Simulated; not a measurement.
# Rh: a line through an energy map

How does the energy of Rh (Fm-3m, No. 225; 1 atom in the cell) vary with total spin moment of the cell, held fixed, at volume per atom = 13.23 Å³?

Method: DFT LDA, scalar-relativistic, plane waves, PAW.

31 further runs of the same task are left out: 31 set aside as unsound or not needed.

## 1. Starting point

The structure is cubic, space group Fm-3m (No. 225). The conventional cell has a = 3.754 Å, b = 3.754 Å, c = 3.754 Å, α = 90.00°, β = 90.00°, γ = 90.00°. Rh (site symmetry m-3m) is surrounded by 12 Rh at 2.65 Å.

As a file:

```cif
data_structure
_symmetry_space_group_name_H-M 'Fm-3m'
_symmetry_Int_Tables_number 225
_cell_length_a 3.7541
_cell_length_b 3.7541
_cell_length_c 3.7541
_cell_angle_alpha 90.000
_cell_angle_beta 90.000
_cell_angle_gamma 90.000
_cell_volume 52.91
loop_
_atom_site_label
_atom_site_type_symbol
_atom_site_symmetry_multiplicity
_atom_site_Wyckoff_symbol
_atom_site_fract_x
_atom_site_fract_y
_atom_site_fract_z
_atom_site_occupancy
Rh1 Rh 4 a 0.00000 0.00000 0.00000 1
```

It is the result of an earlier relaxation at this level (volume 13.23 Å³/atom; gap on the mesh: none (metal)).

## 2. What is varied

The energy is mapped over volume and a fixed ferromagnetic moment.

The axes are (1) volume per atom: 7 values from 10.85 to 15.61 Å³; (2) total spin moment of the cell, held fixed: 9 values from 0.000 to 1.000 μB.

Nothing else is relaxed (shape and fractional coordinates fixed). Points are written as (first, second).

## 3. Grid point (13.23 Å³, 0.000 μB)

Contents of input.yaml:

```yaml
crystal:
  lattice:
    - [0.0, 1.8770352617, 1.8770352617]
    - [1.8770352617, 0.0, 1.8770352617]
    - [1.8770352617, 1.8770352617, 0.0]
  atoms:
    - { symbol: Rh, position: [0.0, 0.0, 0.0] }
basis:
  ecutwfc: 420
kpoints:
  mp_grid: { grid: [22, 22, 22] }
hamiltonian:
  xc: lda
  pseudopotentials: { kind: paw, paw: { folder: soft_1 } }
scf:
  occupations: { method: gaussian, width: 0.15 }
  lower_state_search: "off"
output:
  forces: true
  stress: true
  eigenvalues: true
```

Run with:

```
$ dft run input.yaml --threads 1 --pin off --max-ram 2048MiB --backend cpu --events-out ev --progress --plain --runs-dir out
```

Output (excerpt; [...] marks lines left out):

```text
Warning: <dir> the record states the generating functional pbe (its physics header spells it `PBE`), which answers neither for hamiltonian.xc's functional nor for the lda family's — results may be inconsistent (PPs are generated against a specific XC)
Warning: RAYON_NUM_THREADS=1 ignored (pool sized by the plan → 1); use --threads N
[...]
Pseudopotentials: kind: paw
Pseudopotential: Rh, paw, valence charge 17, recommended cutoff 420 eV (normal), <dir>
Functional definition: SPW92
[...]
Crystal: 1 atoms, lattice volume = 13.227 Å³
Basis set: ecut = 420 eV, 259 PW (Γ)
Bands: 13, of which v1, the nominal top of the filled ones, is band 9 counted from 1 (8 counted from 0)
Symmetry: 48 space group operations
Space group: Fm-3m (ITA 225), of the structure as read, at distance tolerance 2.4e-5 Å
k-points: 328 of 10648
[...]
SCF iter   1: F=—  HF=-6279.306174 eV  |F-HF|=—  |Δ(HF+E_count)|=         —  Δρ=1.24e-1  dr2=1.84e0  ethr=3.10e-3  ⟨swp⟩=4.9  Hψ=22662  notcnv=0
[...]
SCF iter   6: F=-6278.694846 eV  HF=-6278.694846 eV  |F-HF|=2.17e-9  |Δ(HF+E_count)|=   1.42e-8  Δρ=5.56e-6  dr2=3.59e-9  ethr=5.88e-10  ⟨swp⟩=5.7  Hψ=19097  notcnv=0
[...]
SCF converged after 6 iterations
Free energy (F): -6278.694846 eV
[...]
E sigma→0 (E₀):  -6278.687811 eV
Entropy (-TS):   -0.014072 eV (-14.072 meV/atom)
Fermi energy:    23.222913 eV
[...]
--- Forces (eV/Å), atoms counted from 1 ---
  atom   1  Rh     0.00000000    -0.00000000     0.00000000
[...]
--- Stress (GPa, compression-positive) ---
        0.088787      -0.000000       0.000000
       -0.000000       0.088787       0.000000
        0.000000      -0.000000       0.088787
  P = ⅓ Tr σ = 0.0888 GPa (0.888 kbar)
--- Band table (eV; the first three rows and the last of 328) ---
  k-point 0: bands = ["-55.6367", "-23.1016", "-23.1016", "-23.1016", "14.8920", "19.9219", "19.9219", "19.9219", "22.1786", "22.1786", "38.9718", "44.4448", "44.4448"]
[...]
```

Wall time 5.7 s (1 thread of Arm Neoverse N1, shared host); peak memory 0.31 GiB.

## 4. The run at (13.23 Å³, 0.125 μB)

input.yaml: that of step 3 with these lines changed.

```diff
@@ -6,3 +6,3 @@
   atoms:
-    - { symbol: Rh, position: [0.0, 0.0, 0.0] }
+    - { symbol: Rh, position: [0.0, 0.0, 0.0], spin: 0.125 }
 basis:
@@ -21 +21,6 @@
   eigenvalues: true
+  populations: true
+magnetization:
+  spin_polarized: true
+  initial_magnetization: 0.125
+  spin_locking: { lock_magnetization: hard }
```

Run with:

```
$ dft run input.yaml --threads 1 --pin off --max-ram 2048MiB --backend cpu --events-out ev --progress --plain --runs-dir out
```

Output (excerpt; [...] marks lines left out):

```text
Warning: <dir> the record states the generating functional pbe (its physics header spells it `PBE`), which answers neither for hamiltonian.xc's functional nor for the lda family's — results may be inconsistent (PPs are generated against a specific XC)
Warning: output.stress: scf.convergence.dr2_threshold = 1e-7 eV (the SCF's general default) is looser than the 1e-10 eV advised for a printed stress (1e-10 eV for each atom of the cell: 1). What an SCF threshold leaves in a stress goes as its square root, and in the free energy as the [...]
Warning: RAYON_NUM_THREADS=1 ignored (pool sized by the plan → 1); use --threads N
[...]
[... 3 set-up lines as earlier in the session ...]
[...]
Crystal: 1 atoms, lattice volume = 13.227 Å³
Basis set: ecut = 420 eV, 259 PW (Γ)
Bands: 13, of which v1, the nominal top of the filled ones, is band 9 counted from 1 (8 counted from 0)
[... 2 set-up lines as earlier in the session ...]
[...]
Magnetization: 0.1250 μB (8.5625 up, 8.4375 down)
Absolute magnetization: 0.1254 μB (∫|ρ↑−ρ↓|, with the PAW one-centre terms)
Spin contamination: 0.0000 ħ² per cell (⟨S²⟩ above its minimum at these occupations)
Per-site moments (μB) at R_I (Å): [(0.12120570472027234, 1.0949930987113272)]
Free energy (F): -6278.691260 eV
[...]
E sigma→0 (E₀):  -6278.684457 eV
Entropy (-TS):   -0.013605 eV (-13.605 meV/atom)
Fermi energy:    23.221024 (↑ 23.279104, ↓ 23.162944) eV
[...]
--- Forces (eV/Å), atoms counted from 1 ---
  atom   1  Rh     0.00000000    -0.00000000     0.00000000
[...]
--- Stress (GPa, compression-positive) ---
        0.209889       0.000000      -0.000000
       -0.000000       0.209889       0.000000
        0.000000       0.000000       0.209889
  P = ⅓ Tr σ = 0.2099 GPa (2.099 kbar)
--- Band table (eV; the first three rows and the last of 656) ---
  k-point 0 ↑: bands = ["-55.6811", "-23.1473", "-23.1473", "-23.1473", "14.8775", "19.8843", "19.8843", "19.8843", "22.1345", "22.1345", "38.9586", "44.4276", "44.4276"]
[...]
--- Löwdin populations: 1 site ---
  site symbol       q [e]    m [muB]
     0     Rh     16.8882     0.1254
  spilling = 0.006574 (of n_electrons = 17.000000)
```

Wall time 16 s (1 thread of Arm Neoverse N1, shared host); peak memory 0.34 GiB.

## 5. Grid point (13.23 Å³, 0.375 μB)

input.yaml: that of step 4 with these lines changed.

```diff
@@ -6,3 +6,3 @@
   atoms:
-    - { symbol: Rh, position: [0.0, 0.0, 0.0], spin: 0.125 }
+    - { symbol: Rh, position: [0.0, 0.0, 0.0], spin: 0.375 }
 basis:
@@ -24,3 +24,3 @@
   spin_polarized: true
-  initial_magnetization: 0.125
+  initial_magnetization: 0.375
   spin_locking: { lock_magnetization: hard }
```

Run with:

```
$ dft run input.yaml --threads 1 --pin off --max-ram 2048MiB --backend cpu --events-out ev --progress --plain --runs-dir out
```

Output (excerpt; [...] marks lines left out):

```text
[...]
SCF converged after 8 iterations
Stability checked in part: among states of this total moment the steps that led to this state did not find it unstable. No probe was made; neither looks for a lower state of another moment (fixed_total_moment; see scf.lower_state_search)
Magnetization: 0.3750 μB (8.6875 up, 8.3125 down)
Absolute magnetization: 0.3758 μB (∫|ρ↑−ρ↓|, with the PAW one-centre terms)
Spin contamination: 0.0002 ħ² per cell (⟨S²⟩ above its minimum at these occupations)
Per-site moments (μB) at R_I (Å): [(0.36276034941763025, 1.0949930987113272)]
Free energy (F): -6278.661273 eV
[...]
E sigma→0 (E₀):  -6278.654072 eV
Entropy (-TS):   -0.014402 eV (-14.402 meV/atom)
Fermi energy:    23.208255 (↑ 23.388734, ↓ 23.027776) eV
[...]
--- Forces (eV/Å), atoms counted from 1 ---
  atom   1  Rh     0.00000000     0.00000000     0.00000000
[...]
--- Stress (GPa, compression-positive) ---
        1.291739      -0.000000      -0.000000
        0.000000       1.291739      -0.000000
        0.000000       0.000000       1.291739
  P = ⅓ Tr σ = 1.2917 GPa (12.917 kbar)
--- Band table (eV; the first three rows and the last of 656) ---
  k-point 0 ↑: bands = ["-55.7589", "-23.2284", "-23.2284", "-23.2284", "14.8480", "19.8154", "19.8154", "19.8154", "22.0535", "22.0535", "38.9319", "44.3922", "44.3922"]
[...]
--- Löwdin populations: 1 site ---
  site symbol       q [e]    m [muB]
     0     Rh     16.8888     0.3754
  spilling = 0.006541 (of n_electrons = 17.000000)
```

It took 17 s on 1 thread of Arm Neoverse N1, shared host; peak memory 0.34 GiB.

## 6. Grid point (13.23 Å³, 0.500 μB)

input.yaml: that of step 5 with these lines changed.

```diff
@@ -6,3 +6,3 @@
   atoms:
-    - { symbol: Rh, position: [0.0, 0.0, 0.0], spin: 0.375 }
+    - { symbol: Rh, position: [0.0, 0.0, 0.0], spin: 0.5 }
 basis:
@@ -24,3 +24,3 @@
   spin_polarized: true
-  initial_magnetization: 0.375
+  initial_magnetization: 0.5
   spin_locking: { lock_magnetization: hard }
```

Run with:

```
$ dft run input.yaml --threads 1 --pin off --max-ram 2048MiB --backend cpu --events-out ev --progress --plain --runs-dir out
```

Output (excerpt; [...] marks lines left out):

```text
Warning: <dir> the record states the generating functional pbe (its physics header spells it `PBE`), which answers neither for hamiltonian.xc's functional nor for the lda family's — results may be inconsistent (PPs are generated against a specific XC)
Warning: output.stress: scf.convergence.dr2_threshold = 1e-7 eV (the SCF's general default) is looser than the 1e-10 eV advised for a printed stress (1e-10 eV for each atom of the cell: 1). What an SCF threshold leaves in a stress goes as its square root, and in the free energy as the [...]
Warning: RAYON_NUM_THREADS=1 ignored (pool sized by the plan → 1); use --threads N
[...]
[... 3 set-up lines as earlier in the session ...]
[...]
Crystal: 1 atoms, lattice volume = 13.227 Å³
Basis set: ecut = 420 eV, 259 PW (Γ)
Bands: 13, of which v1, the nominal top of the filled ones, is band 9 counted from 1 (8 counted from 0)
[... 2 set-up lines as earlier in the session ...]
[...]
Magnetization: 0.5000 μB (8.7500 up, 8.2500 down)
Absolute magnetization: 0.5008 μB (∫|ρ↑−ρ↓|, with the PAW one-centre terms)
Spin contamination: 0.0004 ħ² per cell (⟨S²⟩ above its minimum at these occupations)
Per-site moments (μB) at R_I (Å): [(0.4828974667061894, 1.0949930987113272)]
Free energy (F): -6278.635162 eV
[...]
E sigma→0 (E₀):  -6278.627341 eV
Entropy (-TS):   -0.015643 eV (-15.643 meV/atom)
Fermi energy:    23.196190 (↑ 23.432808, ↓ 22.959571) eV
[...]
--- Forces (eV/Å), atoms counted from 1 ---
  atom   1  Rh     0.00000000     0.00000000     0.00000000
[...]
--- Stress (GPa, compression-positive) ---
        2.233236      -0.000000       0.000000
        0.000000       2.233236       0.000000
        0.000000      -0.000000       2.233236
  P = ⅓ Tr σ = 2.2332 GPa (22.332 kbar)
--- Band table (eV; the first three rows and the last of 656) ---
  k-point 0 ↑: bands = ["-55.7923", "-23.2637", "-23.2637", "-23.2637", "14.8328", "19.7852", "19.7852", "19.7852", "22.0148", "22.0148", "38.9198", "44.3729", "44.3729"]
[...]
--- Löwdin populations: 1 site ---
  site symbol       q [e]    m [muB]
     0     Rh     16.8891     0.5002
  spilling = 0.006525 (of n_electrons = 17.000000)
```

It took 16 s on 1 thread of Arm Neoverse N1, shared host; peak memory 0.34 GiB.

## 7. Point (13.23 Å³, 0.625 μB)

input.yaml: that of step 6 with these lines changed.

```diff
@@ -6,3 +6,3 @@
   atoms:
-    - { symbol: Rh, position: [0.0, 0.0, 0.0], spin: 0.5 }
+    - { symbol: Rh, position: [0.0, 0.0, 0.0], spin: 0.625 }
 basis:
@@ -24,3 +24,3 @@
   spin_polarized: true
-  initial_magnetization: 0.5
+  initial_magnetization: 0.625
   spin_locking: { lock_magnetization: hard }
```

Run with:

```
$ dft run input.yaml --threads 1 --pin off --max-ram 2048MiB --backend cpu --events-out ev --progress --plain --runs-dir out
```

Output (excerpt; [...] marks lines left out):

```text
Warning: <dir> the record states the generating functional pbe (its physics header spells it `PBE`), which answers neither for hamiltonian.xc's functional nor for the lda family's — results may be inconsistent (PPs are generated against a specific XC)
Warning: output.stress: scf.convergence.dr2_threshold = 1e-7 eV (the SCF's general default) is looser than the 1e-10 eV advised for a printed stress (1e-10 eV for each atom of the cell: 1). What an SCF threshold leaves in a stress goes as its square root, and in the free energy as the [...]
Warning: RAYON_NUM_THREADS=1 ignored (pool sized by the plan → 1); use --threads N
[...]
[... 3 set-up lines as earlier in the session ...]
[...]
Crystal: 1 atoms, lattice volume = 13.227 Å³
Basis set: ecut = 420 eV, 259 PW (Γ)
Bands: 13, of which v1, the nominal top of the filled ones, is band 9 counted from 1 (8 counted from 0)
[... 2 set-up lines as earlier in the session ...]
[...]
Magnetization: 0.6250 μB (8.8125 up, 8.1875 down)
Absolute magnetization: 0.6258 μB (∫|ρ↑−ρ↓|, with the PAW one-centre terms)
Spin contamination: 0.0006 ħ² per cell (⟨S²⟩ above its minimum at these occupations)
Per-site moments (μB) at R_I (Å): [(0.6026998214006253, 1.0949930987113272)]
Free energy (F): -6278.602430 eV
[...]
E sigma→0 (E₀):  -6278.593618 eV
Entropy (-TS):   -0.017623 eV (-17.623 meV/atom)
Fermi energy:    23.182513 (↑ 23.467955, ↓ 22.897070) eV
[...]
--- Forces (eV/Å), atoms counted from 1 ---
  atom   1  Rh     0.00000000     0.00000000    -0.00000000
[...]
--- Stress (GPa, compression-positive) ---
        3.423678       0.000000       0.000000
        0.000000       3.423678       0.000000
        0.000000       0.000000       3.423678
  P = ⅓ Tr σ = 3.4237 GPa (34.237 kbar)
--- Band table (eV; the first three rows and the last of 656) ---
  k-point 0 ↑: bands = ["-55.8233", "-23.2969", "-23.2969", "-23.2969", "14.8174", "19.7561", "19.7561", "19.7561", "21.9779", "21.9779", "38.9073", "44.3534", "44.3534"]
[...]
--- Löwdin populations: 1 site ---
  site symbol       q [e]    m [muB]
     0     Rh     16.8891     0.6251
  spilling = 0.006522 (of n_electrons = 17.000000)
```

Wall time 16 s (1 thread of Arm Neoverse N1, shared host); peak memory 0.34 GiB.

## 8. Grid point (13.23 Å³, 0.750 μB)

input.yaml: that of step 7 with these lines changed.

```diff
@@ -6,3 +6,3 @@
   atoms:
-    - { symbol: Rh, position: [0.0, 0.0, 0.0], spin: 0.625 }
+    - { symbol: Rh, position: [0.0, 0.0, 0.0], spin: 0.75 }
 basis:
@@ -24,3 +24,3 @@
   spin_polarized: true
-  initial_magnetization: 0.625
+  initial_magnetization: 0.75
   spin_locking: { lock_magnetization: hard }
```

Run with:

```
$ dft run input.yaml --threads 1 --pin off --max-ram 2048MiB --backend cpu --events-out ev --progress --plain --runs-dir out
```

Output (excerpt; [...] marks lines left out):

```text
[...]
SCF converged after 7 iterations
Stability checked in part: among states of this total moment the steps that led to this state did not find it unstable. No probe was made; neither looks for a lower state of another moment (fixed_total_moment; see scf.lower_state_search)
Magnetization: 0.7500 μB (8.8750 up, 8.1250 down)
Absolute magnetization: 0.7509 μB (∫|ρ↑−ρ↓|, with the PAW one-centre terms)
Spin contamination: 0.0008 ħ² per cell (⟨S²⟩ above its minimum at these occupations)
Per-site moments (μB) at R_I (Å): [(0.722480903153656, 1.0949930987113272)]
Free energy (F): -6278.564142 eV
[...]
E sigma→0 (E₀):  -6278.554772 eV
Entropy (-TS):   -0.018740 eV (-18.740 meV/atom)
Fermi energy:    23.170039 (↑ 23.496533, ↓ 22.843546) eV
[...]
--- Forces (eV/Å), atoms counted from 1 ---
  atom   1  Rh     0.00000000    -0.00000000    -0.00000000
[...]
--- Stress (GPa, compression-positive) ---
        4.814394       0.000000      -0.000000
        0.000000       4.814394      -0.000000
        0.000000       0.000000       4.814394
  P = ⅓ Tr σ = 4.8144 GPa (48.144 kbar)
--- Band table (eV; the first three rows and the last of 656) ---
  k-point 0 ↑: bands = ["-55.8535", "-23.3293", "-23.3293", "-23.3293", "14.8019", "19.7270", "19.7270", "19.7270", "21.9421", "21.9421", "38.8942", "44.3342", "44.3342"]
[...]
--- Löwdin populations: 1 site ---
  site symbol       q [e]    m [muB]
     0     Rh     16.8891     0.7501
  spilling = 0.006521 (of n_electrons = 17.000000)
```

Run time: 16 s. Hardware: 1 thread of Arm Neoverse N1, shared host; peak memory 0.34 GiB.

## 9. Grid point (13.23 Å³, 0.875 μB)

input.yaml: that of step 8 with these lines changed.

```diff
@@ -6,3 +6,3 @@
   atoms:
-    - { symbol: Rh, position: [0.0, 0.0, 0.0], spin: 0.75 }
+    - { symbol: Rh, position: [0.0, 0.0, 0.0], spin: 0.875 }
 basis:
@@ -24,3 +24,3 @@
   spin_polarized: true
-  initial_magnetization: 0.75
+  initial_magnetization: 0.875
   spin_locking: { lock_magnetization: hard }
```

Run with:

```
$ dft run input.yaml --threads 1 --pin off --max-ram 2048MiB --backend cpu --events-out ev --progress --plain --runs-dir out
```

Output (excerpt; [...] marks lines left out):

```text
[...]
SCF converged after 7 iterations
Stability checked in part: among states of this total moment the steps that led to this state did not find it unstable. No probe was made; neither looks for a lower state of another moment (fixed_total_moment; see scf.lower_state_search)
Magnetization: 0.8750 μB (8.9375 up, 8.0625 down)
Absolute magnetization: 0.8759 μB (∫|ρ↑−ρ↓|, with the PAW one-centre terms)
Spin contamination: 0.0010 ħ² per cell (⟨S²⟩ above its minimum at these occupations)
Per-site moments (μB) at R_I (Å): [(0.8422160094122997, 1.0949930987113272)]
Free energy (F): -6278.520768 eV
[...]
E sigma→0 (E₀):  -6278.511709 eV
Entropy (-TS):   -0.018119 eV (-18.119 meV/atom)
Fermi energy:    23.154918 (↑ 23.523377, ↓ 22.786458) eV
[...]
--- Forces (eV/Å), atoms counted from 1 ---
  atom   1  Rh     0.00000000     0.00000000    -0.00000000
[...]
--- Stress (GPa, compression-positive) ---
        6.379037       0.000000       0.000000
        0.000000       6.379037      -0.000000
        0.000000      -0.000000       6.379037
  P = ⅓ Tr σ = 6.3790 GPa (63.790 kbar)
--- Band table (eV; the first three rows and the last of 656) ---
  k-point 0 ↑: bands = ["-55.8828", "-23.3608", "-23.3608", "-23.3608", "14.7865", "19.6987", "19.6987", "19.6987", "21.9066", "21.9066", "38.8816", "44.3147", "44.3147"]
[...]
--- Löwdin populations: 1 site ---
  site symbol       q [e]    m [muB]
     0     Rh     16.8893     0.8750
  spilling = 0.006512 (of n_electrons = 17.000000)
```

Wall time 17 s (1 thread of Arm Neoverse N1, shared host); peak memory 0.34 GiB.

## 10. The run at (13.23 Å³, 1.000 μB)

input.yaml: that of step 9 with these lines changed.

```diff
@@ -6,3 +6,3 @@
   atoms:
-    - { symbol: Rh, position: [0.0, 0.0, 0.0], spin: 0.875 }
+    - { symbol: Rh, position: [0.0, 0.0, 0.0], spin: 1.0 }
 basis:
@@ -24,3 +24,3 @@
   spin_polarized: true
-  initial_magnetization: 0.875
+  initial_magnetization: 1.0
   spin_locking: { lock_magnetization: hard }
```

Run with:

```
$ dft run input.yaml --threads 1 --pin off --max-ram 2048MiB --backend cpu --events-out ev --progress --plain --runs-dir out
```

Output (excerpt; [...] marks lines left out):

```text
[...]
SCF converged after 7 iterations
Stability checked in part: among states of this total moment the steps that led to this state did not find it unstable. No probe was made; neither looks for a lower state of another moment (fixed_total_moment; see scf.lower_state_search)
Magnetization: 1.0000 μB (9.0000 up, 8.0000 down)
Absolute magnetization: 1.0010 μB (∫|ρ↑−ρ↓|, with the PAW one-centre terms)
Spin contamination: 0.0012 ħ² per cell (⟨S²⟩ above its minimum at these occupations)
Per-site moments (μB) at R_I (Å): [(0.961501324840906, 1.0949930987113272)]
Free energy (F): -6278.471701 eV
[...]
E sigma→0 (E₀):  -6278.463271 eV
Entropy (-TS):   -0.016860 eV (-16.860 meV/atom)
Fermi energy:    23.137332 (↑ 23.555041, ↓ 22.719622) eV
[...]
--- Forces (eV/Å), atoms counted from 1 ---
  atom   1  Rh     0.00000000    -0.00000000     0.00000000
[...]
--- Stress (GPa, compression-positive) ---
        8.146044      -0.000000       0.000000
       -0.000000       8.146044      -0.000000
        0.000000      -0.000000       8.146044
  P = ⅓ Tr σ = 8.1460 GPa (81.460 kbar)
--- Band table (eV; the first three rows and the last of 656) ---
  k-point 0 ↑: bands = ["-55.9092", "-23.3898", "-23.3898", "-23.3898", "14.7707", "19.6731", "19.6731", "19.6731", "21.8711", "21.8711", "38.8701", "44.2938", "44.2938"]
[...]
--- Löwdin populations: 1 site ---
  site symbol       q [e]    m [muB]
     0     Rh     16.8896     0.9997
  spilling = 0.006495 (of n_electrons = 17.000000)
```

Wall time 17 s (1 thread of Arm Neoverse N1, shared host); peak memory 0.34 GiB.

## 11. Results

```
total spin moment of the cell, held fixed (μB)  step  energy (meV/atom)  pressure (GPa)  absolute magnetic moment (μB per cell)
                                         0.000     3                  0             0.1                                    0.00
                                         0.125     4                3.6             0.2                                    0.12
                                         0.250     –                 15             0.6                                    0.25
                                         0.375     5                 34             1.3                                    0.38
                                         0.500     6                 60             2.2                                    0.50
                                         0.625     7                 92             3.4                                    0.63
                                         0.750     8                131             4.8                                    0.75
                                         0.875     9                174             6.4                                    0.88
                                         1.000    10                223             8.1                                    1.00
```

Energies count from the lowest point of the line. Rows without a step come from runs not printed here or follow by symmetry.

The highest point computed, at 1.000 μB, lies 223 meV/atom above the lowest. This is one cut through a surface in two coordinates; it holds the lowest point sampled, which need not be a minimum.
